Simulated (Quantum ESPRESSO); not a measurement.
# Si2Ru (P1) in Quantum ESPRESSO: reference runs

Reference runs on Si2Ru: the cell as given.

All numbers are computed with Quantum ESPRESSO 7.5; they aren't measurements. Logs are shortened: lines on timing, memory, paths and dates and some standing lists are left out, and cuts for length are marked.

### Step 1. Starting point

The typed cell holds 6 atoms: a = 2.721 Å, b = 2.896 Å, c = 10.866 Å, α = 86.02°, β = 90.72°, γ = 88.28°.

The cell comes from a database or a generator and needn't be the stable form of this composition.

### Step 2. Single point, PBE

File pw.in:

```
&CONTROL
  calculation = 'scf'
  prefix = 'pwscf'
  outdir = './tmp'
  pseudo_dir = './pseudo'
  tprnfor = .true.
  tstress = .true.
  disk_io = 'low'
/
&SYSTEM
  ibrav = 0
  nat = 6
  ntyp = 2
  ecutwfc = 60
  ecutrho = 440
  nbnd = 33
  occupations = 'smearing'
  smearing = 'fd'
  degauss = 0.00367493
/
&ELECTRONS
  conv_thr = 1.2d-09
  electron_maxstep = 120
  mixing_beta = 0.5
/
ATOMIC_SPECIES
Si    28.0850 Si.pbe-n-rrkjus_psl.1.0.0.UPF
Ru   101.0700 Ru_ONCV_PBE-1.0.oncvpsp.upf
CELL_PARAMETERS angstrom
   2.7202351200    0.0423803500   -0.0186024400
   0.0423803500    2.8934919500    0.1018029600
  -0.0682017800    0.3732382600   10.8595231400
ATOMIC_POSITIONS crystal
Si     0.5131336700    0.5317916500    0.3596374300
Si     0.2603433000    0.4482185400    0.7955806200
Si     0.6529877200    0.5193502500    0.1073864800
Si     0.6342629200    0.4778851700    0.6299019600
Ru     0.1855108100    0.9409385300    0.0903841200
Ru     0.7537615800    0.0818158700    0.5171094000
K_POINTS automatic
10 9 3 0 0 0
```

File pp_density.in:

```
&INPUTPP
  prefix = 'pwscf'
  outdir = './tmp'
  filplot = 'density.dat'
  plot_num = 0
/
&PLOT
  nfile = 1
  filepp(1) = 'density.dat'
  iflag = 3
  output_format = 6
  fileout = 'density.cube'
/
```

File pp_potential.in:

```
&INPUTPP
  prefix = 'pwscf'
  outdir = './tmp'
  filplot = 'potential.dat'
  plot_num = 11
/
&PLOT
  nfile = 1
  filepp(1) = 'potential.dat'
  iflag = 3
  output_format = 6
  fileout = 'potential.cube'
/
```

Potentials or basis: SSSP 1.3 efficiency PBE.

Run with:

```sh
OMP_NUM_THREADS=1 pw.x -in pw.in > pw.out
OMP_NUM_THREADS=1 pp.x -in pp_density.in > pp_density.out
OMP_NUM_THREADS=1 pp.x -in pp_potential.in > pp_potential.out
```

pw.out:

```text
This program is part of the open-source Quantum ESPRESSO suite
     for quantum simulation of materials; please cite
[... 6 lines left out ...]
     --------------------
     sticks:   dense  smooth     PW     G-vecs:    dense   smooth      PW
     Sum         991     539    165                89811    36197    6111

     Using Slab Decomposition

     bravais-lattice index     =            0
     lattice parameter (alat)  =       5.1412  a.u.
     unit-cell volume          =     575.9565 (a.u.)^3
     number of atoms/cell      =            6
     number of atomic types    =            2
     number of electrons       =        48.00
     number of Kohn-Sham states=           33
     kinetic-energy cutoff     =      60.0000  Ry
     charge density cutoff     =     440.0000  Ry
     scf convergence threshold =      1.2E-09
     mixing beta               =       0.5000
     number of iterations used =            8  plain     mixing
     Exchange-correlation= PBE
                           (   1   4   3   4   0   0   0)

     celldm(1)=   5.141243  celldm(2)=   0.000000  celldm(3)=   0.000000
     celldm(4)=   0.000000  celldm(5)=   0.000000  celldm(6)=   0.000000

     crystal axes: (cart. coord. in units of alat)
               a(1) = (   0.999855   0.015577  -0.006838 )
               a(2) = (   0.015577   1.063538   0.037419 )
               a(3) = (  -0.025068   0.137188   3.991549 )

     reciprocal axes: (cart. coord. in units 2 pi/alat)
               b(1) = (  1.000423 -0.014892  0.006795 )
               b(2) = ( -0.014892  0.941618 -0.032457 )
               b(3) = (  0.001853 -0.008853  0.250845 )

     PseudoPot. # 1 for Si read from file:
     Si.pbe-n-rrkjus_psl.1.0.0.UPF
     Pseudo is Ultrasoft + core correction, Zval =  4.0
     Generated using "atomic" code by A. Dal Corso  v.5.1
     Using radial grid of 1141 points,  6 beta functions with:
                l(1) =   0
                l(2) =   0
                l(3) =   1
                l(4) =   1
                l(5) =   2
                l(6) =   2
     Q(r) pseudized with 0 coefficients

     PseudoPot. # 2 for Ru read from file:
     Ru_ONCV_PBE-1.0.oncvpsp.upf
     Pseudo is Norm-conserving, Zval = 16.0
     Generated using ONCVPSP code by D. R. Hamann
     Using radial grid of 1458 points,  6 beta functions with:
                l(1) =   0
                l(2) =   0
                l(3) =   1
                l(4) =   1
                l(5) =   2
                l(6) =   2

     atomic species   valence    mass     pseudopotential
     Si                4.00    28.08500     Si( 1.00)
     Ru               16.00   101.07000     Ru( 1.00)

     No symmetry found

   Cartesian axes

     site n.     atom                  positions (alat units)
         1        Si     tau(   1) = (   0.5123278   0.6229119   1.4519009  )
         2        Si     tau(   2) = (   0.2473438   0.5898972   3.1905907  )
         3        Si     tau(   3) = (   0.6582913   0.5772527   0.4436071  )
         4        Si     tau(   4) = (   0.6258247   0.6045443   2.5278296  )
         5        Ru     tau(   5) = (   0.1978756   1.0160132   0.3947131  )
         6        Ru     tau(   6) = (   0.7419639   0.1696973   2.0619751  )

     number of k points=   136  Fermi-Dirac smearing, width (Ry)=  0.0037

     Number of k-points >= 100: set verbosity='high' to print them.

     Dense  grid:    89811 G-vectors     FFT dimensions: (  36,  40, 144)

     Smooth grid:    36197 G-vectors     FFT dimensions: (  25,  27, 108)

     Initial potential from superposition of free atoms

     starting charge      47.9967, renormalised to      48.0000
     Starting wfcs are   36 randomized atomic wfcs

     Self-consistent Calculation

     iteration #  1     ecut=    60.00 Ry     beta= 0.50
     Davidson diagonalization with overlap
     ethr =  1.00E-02,  avg # of iterations =  4.7

     total energy              =    -420.27389356 Ry
     estimated scf accuracy    <       2.90520773 Ry

     iteration #  2     ecut=    60.00 Ry     beta= 0.50
     Davidson diagonalization with overlap
     ethr =  6.05E-03,  avg # of iterations =  4.0

     total energy              =    -418.28935228 Ry
     estimated scf accuracy    <      31.36499315 Ry

     iteration #  3     ecut=    60.00 Ry     beta= 0.50
     Davidson diagonalization with overlap
     ethr =  6.05E-03,  avg # of iterations =  4.9

     total energy              =    -420.94012565 Ry
     estimated scf accuracy    <      12.65702397 Ry

     iteration #  4     ecut=    60.00 Ry     beta= 0.50
     Davidson diagonalization with overlap
     ethr =  6.05E-03,  avg # of iterations =  2.2

     total energy              =    -421.75606786 Ry
     estimated scf accuracy    <       0.09962449 Ry

     iteration #  5     ecut=    60.00 Ry     beta= 0.50
     Davidson diagonalization with overlap
     ethr =  2.08E-04,  avg # of iterations =  7.2

     total energy              =    -421.75219859 Ry
     estimated scf accuracy    <       0.16927747 Ry

     iteration #  6     ecut=    60.00 Ry     beta= 0.50
     Davidson diagonalization with overlap
     ethr =  2.08E-04,  avg # of iterations =  2.4

     total energy              =    -421.76435458 Ry
     estimated scf accuracy    <       0.09588934 Ry

     iteration #  7     ecut=    60.00 Ry     beta= 0.50
     Davidson diagonalization with overlap
     ethr =  2.00E-04,  avg # of iterations =  1.0

     total energy              =    -421.77023853 Ry
     estimated scf accuracy    <       0.00228198 Ry

     iteration #  8     ecut=    60.00 Ry     beta= 0.50
     Davidson diagonalization with overlap
     ethr =  4.75E-06,  avg # of iterations =  6.9

     total energy              =    -421.77062129 Ry
     estimated scf accuracy    <       0.00028449 Ry

     iteration #  9     ecut=    60.00 Ry     beta= 0.50
     Davidson diagonalization with overlap
     ethr =  5.93E-07,  avg # of iterations =  1.5

     total energy              =    -421.77063853 Ry
     estimated scf accuracy    <       0.00004055 Ry

     iteration # 10     ecut=    60.00 Ry     beta= 0.50
     Davidson diagonalization with overlap
     ethr =  8.45E-08,  avg # of iterations =  2.0

     total energy              =    -421.77064238 Ry
     estimated scf accuracy    <       0.00000475 Ry

     iteration # 11     ecut=    60.00 Ry     beta= 0.50
     Davidson diagonalization with overlap
     ethr =  9.90E-09,  avg # of iterations =  2.2

     total energy              =    -421.77064295 Ry
     estimated scf accuracy    <       0.00000061 Ry

     iteration # 12     ecut=    60.00 Ry     beta= 0.50
     Davidson diagonalization with overlap
     ethr =  1.28E-09,  avg # of iterations =  2.2

     total energy              =    -421.77064303 Ry
     estimated scf accuracy    <       0.00000007 Ry

     iteration # 13     ecut=    60.00 Ry     beta= 0.50
     Davidson diagonalization with overlap
     ethr =  1.47E-10,  avg # of iterations =  3.1

     total energy              =    -421.77064304 Ry
     estimated scf accuracy    <       0.00000014 Ry

     iteration # 14     ecut=    60.00 Ry     beta= 0.50
     Davidson diagonalization with overlap
     ethr =  1.47E-10,  avg # of iterations =  1.1

     total energy              =    -421.77064305 Ry
     estimated scf accuracy    <          5.3E-09 Ry

     iteration # 15     ecut=    60.00 Ry     beta= 0.50
     Davidson diagonalization with overlap
     ethr =  1.11E-11,  avg # of iterations =  2.2

     End of self-consistent calculation

     Number of k-points >= 100: set verbosity='high' to print the bands.

     the Fermi energy is    14.2024 ev

!    total energy              =    -421.77064305 Ry
     estimated scf accuracy    <          8.4E-10 Ry
     smearing contrib. (-TS)   =      -0.00127292 Ry
     internal energy E=F+TS    =    -421.76937013 Ry

     The total energy is F=E-TS. E is the sum of the following terms:
     one-electron contribution =    -278.53542346 Ry
     hartree contribution      =     162.81862564 Ry
     xc contribution           =     -66.08331678 Ry
     ewald contribution        =    -239.96925554 Ry

     convergence has been achieved in  15 iterations

     Forces acting on atoms (cartesian axes, Ry/au):

     atom    1 type  1   force =    -0.06665338    0.05922132   -0.09202071
     atom    2 type  1   force =    -0.06660139   -0.00088943    0.19156002
     atom    3 type  1   force =     0.30514052   -0.59686555    0.12893280
     atom    4 type  1   force =    -0.13467321    0.34872071    0.47465684
     atom    5 type  2   force =    -0.29438683    0.59191330   -0.13651309
     atom    6 type  2   force =     0.25717429   -0.40210036   -0.56661587

     Total force =     1.375904     Total SCF correction =     0.000113

     Computing stress (Cartesian axis) and pressure

          total   stress  (Ry/bohr**3)                   (kbar)     P=      833.81
   0.00583492  -0.00155158  -0.00078185          858.35     -228.24     -115.01
  -0.00155158   0.00696689   0.00112798         -228.24     1024.86      165.93
  -0.00078185   0.00112798   0.00420264         -115.01      165.93      618.23

=------------------------------------------------------------------------------=
   JOB DONE.
=------------------------------------------------------------------------------=
```

Wall time 3.3 min (1 thread of AMD EPYC 9R45 (Zen 5), shared host); peak memory 0.66 GiB.

Results:

| Item | Value |
| --- | --- |
| Free energy | -5738.4819 eV |
| Pressure | 83.4 GPa |
| Largest force | 19.048 eV/Å |
| Band gap on the k mesh | none (metal or under the smearing width) |

Forces on the atoms (eV/Å):
```
Si   -1.714   1.523  -2.366
Si   -1.712  -0.023   4.925
Si    7.845 -15.346   3.315
Si   -3.463   8.966  12.204
Ru   -7.569  15.219  -3.510
Ru    6.612 -10.338 -14.568
```

Stress tensor (GPa, compression positive):
```
 85.83 -22.82 -11.50
-22.82 102.49  16.59
-11.50  16.59  61.82
```

Levels at points of the mesh, in eV from the Fermi level:
| k point | band 22 | band 23 | band 24 | band 25 | band 26 | band 27 |
| --- | --- | --- | --- | --- | --- | --- |
| (0.00, 0.00, 0.00) | -1.21 | -0.24 | 0.29 | 1.44 | 3.44 | 4.90 |
| (-0.50, 0.00, 0.00) | -2.18 | -1.24 | -0.16 | 0.08 | 1.35 | 2.49 |

Caveat: the cell as given lies far from equilibrium; so large a pressure means that the cell lies far from this level's equilibrium, or that cutoff or potentials fall short; forces of over 1 eV/Å show positions far from the minimum, so gaps and moduli don't describe the material at rest.
